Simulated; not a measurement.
## CdTe, space group P3_121: a phonon calculation by linear response, step by step

Program: an electronic-structure code through its Python package.

Contents of `cdte.extxyz`:
```text
6
Lattice="4.6240263 0.0 0.0 -2.31201315 4.00452425 0.0 0.0 0.0 10.50007221" Properties=species:S:1:pos:R:3 pbc="T T T"
Cd    2.34029642    0.00000000    3.50002403
Cd   -1.17014821    2.02675616    7.00004818
Cd    1.14186494    1.97776809    0.00000000
Te    2.32423233    0.00000000    8.75006014
Te   -1.16211616    2.01284424    1.75001207
Te    1.14989699    1.99168001    5.25003611
```

Notebook, run cell by cell (the value of a cell's last expression is shown):

```python
from dataclasses import dataclass
from pathlib import Path

import dft as az
import numpy as np
```

```python
@dataclass(frozen=True)
class Settings:
    xc: str = 'LDA'
    filling: str = 'methfessel_paxton'
    sigma: float = 0.02
    kgrid: tuple[int, ...] = (6, 6, 2)
```

```python
settings = Settings()
```

```python
xtal = az.Crystal.from_extxyz('cdte.extxyz')
```

```python
xtal.resolved().sites[-1]
```

    Site(symbol='Te', position=(0.49735746054601127, 0.4973574601277542, 0.5000000004761872), moment=None, axis=None, held=None, saved=None)

```python
setup = (
    xtal.calculation()
    .functional(settings.xc)
    .occupations(settings.filling, width=settings.sigma)
    .kpoints(*settings.kgrid)
    .phonons('dfpt')
)
result = setup.run(runs_dir='runs')
ph = result.phonons
```

    DeckWarning: basis.ecutwfc = 420 eV, auto-derived from the records' recommended cutoffs: set by Cd (normal level)

```python
print('Gamma modes (1/cm):', ' '.join(f'{w:.1f}' for w in ph.gamma_omega_inv_cm))
print('in meV:', ' '.join(f'{w * 0.1239842:.2f}' for w in ph.gamma_omega_inv_cm))
```

    Gamma modes (1/cm): 0.0 0.0 0.0 26.9 34.9 38.0 38.0 80.1 86.1 86.1 97.6 97.6 109.2 119.0 119.0 130.4 130.4 139.6
    in meV: 0.00 0.00 0.00 3.33 4.32 4.72 4.72 9.93 10.68 10.68 12.10 12.10 13.54 14.76 14.76 16.17 16.17 17.31

Notes:
- The cell isn't relaxed first, so the values belong to this volume.
- The mesh is modest for a metal, so energies can be off by several to tens of meV an atom and pressures by half a GPa or more; differences at equal mesh fare better.
- No non-analytic term is added, so at the zone centre the longitudinal optical modes of a polar crystal aren't split off.
- This cell is a computed structure, which may not be the phase found in nature.
- Warnings are shown shortened and without file and line.
- The structure is taken as given; imaginary modes can come from an unrelaxed or unstable start.
- Finished in 4.5 min on 1 thread of Arm Neoverse V1 (shared host), peak memory 1.3 GiB.
